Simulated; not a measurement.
## Molecular dynamics of NaMg$_{8}$O$_{8}$, charge +1

Input:

```yaml
crystal:
  lattice:
    - [0.0, 3.913, 3.913]
    - [3.913, 0.0, 3.913]
    - [3.913, 3.913, 0.0]
  atoms:
    - { symbol: Mg, position: [0.00034321, 0.00044712, 3.652e-05] }
    - { symbol: O, position: [0.242824, 0.24296697, 0.24239638] }
    - { symbol: Mg, position: [0.00029133, 0.00039529, 0.49962501] }
    - { symbol: O, position: [0.24283583, 0.2429793, 0.77219834] }
    - { symbol: Mg, position: [0.00022238, 0.50024493, -8.504e-05] }
    - { symbol: O, position: [0.24285049, 0.77273212, 0.2424191] }
    - { symbol: Mg, position: [-0.03742788, 0.51273452, 0.5124446] }
    - { symbol: O, position: [0.24474067, 0.75219176, 0.75170701] }
    - { symbol: Mg, position: [0.50008933, 0.00034352, -6.792e-05] }
    - { symbol: O, position: [0.77259857, 0.2429906, 0.24241575] }
    - { symbol: Mg, position: [0.51264286, -0.03729799, 0.51242644] }
    - { symbol: O, position: [0.75208586, 0.24481617, 0.75172284] }
    - { symbol: Mg, position: [0.51271158, 0.51278481, -0.03781148] }
    - { symbol: O, position: [0.75201936, 0.75214123, 0.24452145] }
    - { symbol: Mg, position: [0.51276732, 0.51283774, 0.5125687] }
    - { symbol: O, position: [0.75197462, 0.75209561, 0.75161891] }
    - { symbol: Na, position: [0.37527069, 0.3754101, 0.3748559] }
total_charge: 1
basis:
  ecutwfc: 420.0
kpoints:
  mp_grid: { grid: [2, 2, 2] }
hamiltonian:
  xc: pbe
  pseudopotentials: { kind: paw, paw: { folder: soft_1 } }
scf:
  occupations: { method: fermi_dirac, width: 0.02 }
  lower_state_search: "off"
  convergence: { dr2_threshold: 0.1 }
  max_iter: 86
md:
  timestep: 1.5
  n_steps: 200
  ensemble: nve
  temperature: 2400.0
  initial_velocities: maxwell_boltzmann
  seed: 667873
```

Command:

```bash
$ dft run input.yaml --threads 1 --pin off --max-ram 3072MiB --backend cpu --events-out ev --progress --plain --runs-dir out
```

It starts from a relaxed structure.

Output, in part (warnings, step lines):

```
WARN: F and its Harris–Foulkes estimate disagree by 1.28e-2 eV at the final density (on a DFT+U run the figure also counts the on-site term, by absolute value) — the energy may not be reliable. Consider tightening scf.convergence.
WARN: F and its Harris–Foulkes estimate disagree by 1.56e-2 eV at the final density (on a DFT+U run the figure also counts the on-site term, by absolute value) — the energy may not be reliable. Consider tightening scf.convergence.
WARN: F and its Harris–Foulkes estimate disagree by 1.46e-2 eV at the final density (on a DFT+U run the figure also counts the on-site term, by absolute value) — the energy may not be reliable. Consider tightening scf.convergence.
WARN: F and its Harris–Foulkes estimate disagree by 1.07e-2 eV at the final density (on a DFT+U run the figure also counts the on-site term, by absolute value) — the energy may not be reliable. Consider tightening scf.convergence.
WARN: F and its Harris–Foulkes estimate disagree by 1.25e-2 eV at the final density (on a DFT+U run the figure also counts the on-site term, by absolute value) — the energy may not be reliable. Consider tightening scf.convergence.
md step     0: t =     0.00 fs  T =  2400.0 K  F+E_penalty+E_count = -21435.61985178 eV  E_kin = 4.963584 eV  conserved = -21430.65626782 eV  (4 SCF iters)
md step     1: t =     1.50 fs  T =  2321.8 K  F+E_penalty+E_count = -21435.45464270 eV  E_kin = 4.801800 eV  conserved = -21430.65284239 eV  (2 SCF iters)
md step     2: t =     3.00 fs  T =  2093.1 K  F+E_penalty+E_count = -21434.96267855 eV  E_kin = 4.328792 eV  conserved = -21430.63388659 eV  (2 SCF iters)
md step     3: t =     4.50 fs  T =  1744.8 K  F+E_penalty+E_count = -21434.21979733 eV  E_kin = 3.608431 eV  conserved = -21430.61136676 eV  (2 SCF iters)
md step     4: t =     6.00 fs  T =  1334.6 K  F+E_penalty+E_count = -21433.34949138 eV  E_kin = 2.760240 eV  conserved = -21430.58925182 eV  (2 SCF iters)
md step     5: t =     7.50 fs  T =   939.1 K  F+E_penalty+E_count = -21432.52012458 eV  E_kin = 1.942133 eV  conserved = -21430.57799114 eV  (2 SCF iters)
md step     6: t =     9.00 fs  T =   636.6 K  F+E_penalty+E_count = -21431.88739636 eV  E_kin = 1.316638 eV  conserved = -21430.57075809 eV  (2 SCF iters)
md step     7: t =    10.50 fs  T =   481.1 K  F+E_penalty+E_count = -21431.56305714 eV  E_kin = 0.994918 eV  conserved = -21430.56813867 eV  (2 SCF iters)
[... lines left out ...]
md step   198: t =   297.00 fs  T =  1218.3 K  F+E_penalty+E_count = -21432.73049235 eV  E_kin = 2.519684 eV  conserved = -21430.21080839 eV  (2 SCF iters)
md step   199: t =   298.50 fs  T =  1230.7 K  F+E_penalty+E_count = -21432.75695835 eV  E_kin = 2.545346 eV  conserved = -21430.21161249 eV  (2 SCF iters)
md step   200: t =   300.00 fs  T =  1256.7 K  F+E_penalty+E_count = -21432.81028655 eV  E_kin = 2.599146 eV  conserved = -21430.21114077 eV  (2 SCF iters)
```

The steps, from the saved trajectory:

```json
{"time (fs)": "0.0", "T (K)": "2400", "potential energy less start (eV)": "0.000", "conserved less start (meV/atom)": "0.00"}
{"time (fs)": "9.0", "T (K)": "637", "potential energy less start (eV)": "3.732", "conserved less start (meV/atom)": "5.03"}
{"time (fs)": "18.0", "T (K)": "1088", "potential energy less start (eV)": "2.799", "conserved less start (meV/atom)": "5.01"}
{"time (fs)": "27.0", "T (K)": "1448", "potential energy less start (eV)": "2.051", "conserved less start (meV/atom)": "4.76"}
{"time (fs)": "36.0", "T (K)": "945", "potential energy less start (eV)": "3.113", "conserved less start (meV/atom)": "6.15"}
{"time (fs)": "45.0", "T (K)": "1389", "potential energy less start (eV)": "2.185", "conserved less start (meV/atom)": "5.59"}
{"time (fs)": "54.0", "T (K)": "1270", "potential energy less start (eV)": "2.445", "conserved less start (meV/atom)": "6.37"}
{"time (fs)": "63.0", "T (K)": "1308", "potential energy less start (eV)": "2.393", "conserved less start (meV/atom)": "7.97"}
{"time (fs)": "72.0", "T (K)": "1188", "potential energy less start (eV)": "2.640", "conserved less start (meV/atom)": "7.87"}
{"time (fs)": "81.0", "T (K)": "855", "potential energy less start (eV)": "3.365", "conserved less start (meV/atom)": "9.93"}
{"time (fs)": "90.0", "T (K)": "1238", "potential energy less start (eV)": "2.567", "conserved less start (meV/atom)": "9.67"}
{"time (fs)": "99.0", "T (K)": "1785", "potential energy less start (eV)": "1.432", "conserved less start (meV/atom)": "9.43"}
{"time (fs)": "108.0", "T (K)": "1102", "potential energy less start (eV)": "2.881", "conserved less start (meV/atom)": "11.53"}
{"time (fs)": "117.0", "T (K)": "1006", "potential energy less start (eV)": "3.075", "conserved less start (meV/atom)": "11.33"}
{"time (fs)": "126.0", "T (K)": "1276", "potential energy less start (eV)": "2.532", "conserved less start (meV/atom)": "12.20"}
{"time (fs)": "135.0", "T (K)": "1350", "potential energy less start (eV)": "2.396", "conserved less start (meV/atom)": "13.14"}
{"time (fs)": "144.0", "T (K)": "1343", "potential energy less start (eV)": "2.415", "conserved less start (meV/atom)": "13.42"}
{"time (fs)": "153.0", "T (K)": "1163", "potential energy less start (eV)": "2.821", "conserved less start (meV/atom)": "15.51"}
{"time (fs)": "162.0", "T (K)": "1235", "potential energy less start (eV)": "2.671", "conserved less start (meV/atom)": "15.38"}
{"time (fs)": "171.0", "T (K)": "1266", "potential energy less start (eV)": "2.634", "conserved less start (meV/atom)": "17.00"}
{"time (fs)": "180.0", "T (K)": "1161", "potential energy less start (eV)": "2.862", "conserved less start (meV/atom)": "17.63"}
{"time (fs)": "189.0", "T (K)": "1536", "potential energy less start (eV)": "2.087", "conserved less start (meV/atom)": "17.62"}
{"time (fs)": "198.0", "T (K)": "1414", "potential energy less start (eV)": "2.363", "conserved less start (meV/atom)": "19.08"}
{"time (fs)": "207.0", "T (K)": "1172", "potential energy less start (eV)": "2.860", "conserved less start (meV/atom)": "18.83"}
{"time (fs)": "216.0", "T (K)": "1066", "potential energy less start (eV)": "3.093", "conserved less start (meV/atom)": "19.61"}
{"time (fs)": "225.0", "T (K)": "947", "potential energy less start (eV)": "3.347", "conserved less start (meV/atom)": "20.04"}
{"time (fs)": "234.0", "T (K)": "1471", "potential energy less start (eV)": "2.261", "conserved less start (meV/atom)": "19.99"}
{"time (fs)": "243.0", "T (K)": "1651", "potential energy less start (eV)": "1.930", "conserved less start (meV/atom)": "22.33"}
{"time (fs)": "252.0", "T (K)": "1048", "potential energy less start (eV)": "3.186", "conserved less start (meV/atom)": "22.94"}
{"time (fs)": "261.0", "T (K)": "1457", "potential energy less start (eV)": "2.345", "conserved less start (meV/atom)": "23.27"}
{"time (fs)": "270.0", "T (K)": "1171", "potential energy less start (eV)": "2.959", "conserved less start (meV/atom)": "24.56"}
{"time (fs)": "279.0", "T (K)": "1038", "potential energy less start (eV)": "3.249", "conserved less start (meV/atom)": "25.42"}
{"time (fs)": "288.0", "T (K)": "1587", "potential energy less start (eV)": "2.118", "conserved less start (meV/atom)": "25.70"}
{"time (fs)": "297.0", "T (K)": "1218", "potential energy less start (eV)": "2.889", "conserved less start (meV/atom)": "26.20"}
```

The run went to its last step. The conserved energy wandered by up to 26.2 meV per atom (net 26.2 meV per atom), which is poor conservation. Over the second half the temperature averaged 0.53 of the 2400 K drawn at the start: a run that starts near a minimum puts about half its kinetic energy into the potential. A run of 0.3 ps of so small a system gives no equilibrium averages. The SCF threshold is loose, so the forces are noisy. Limits of this set-up: coarse k mesh, charged cell in a uniform background, uncorrected.

Mean squared displacements from the first frame to the last, about the centre of mass: Mg 0.02 Å², O 0.01 Å², Na 0.02 Å².

Last frame:

```xyz
17
Lattice="0.0000 3.9130 3.9130 3.9130 0.0000 3.9130 3.9130 3.9130 0.0000" Properties=species:S:1:pos:R:3
Mg -0.154 0.016 -0.020
O 1.927 1.960 1.812
Mg 1.936 2.032 -0.146
O 4.013 3.959 2.010
Mg 1.889 0.001 1.883
O 4.072 1.974 4.001
Mg 4.156 1.888 1.968
O 5.923 3.825 3.971
Mg -0.074 1.909 1.886
O 1.932 4.096 3.976
Mg 1.875 3.961 1.947
O 3.860 5.977 3.978
Mg 1.784 1.774 4.040
O 3.868 3.828 5.820
Mg 4.160 4.022 3.922
O 5.936 5.799 5.887
Na 2.875 2.915 3.043
```

Run time: 6.3 min on 1 thread of Arm Neoverse V2 (shared host), peak memory 0.43 GiB.
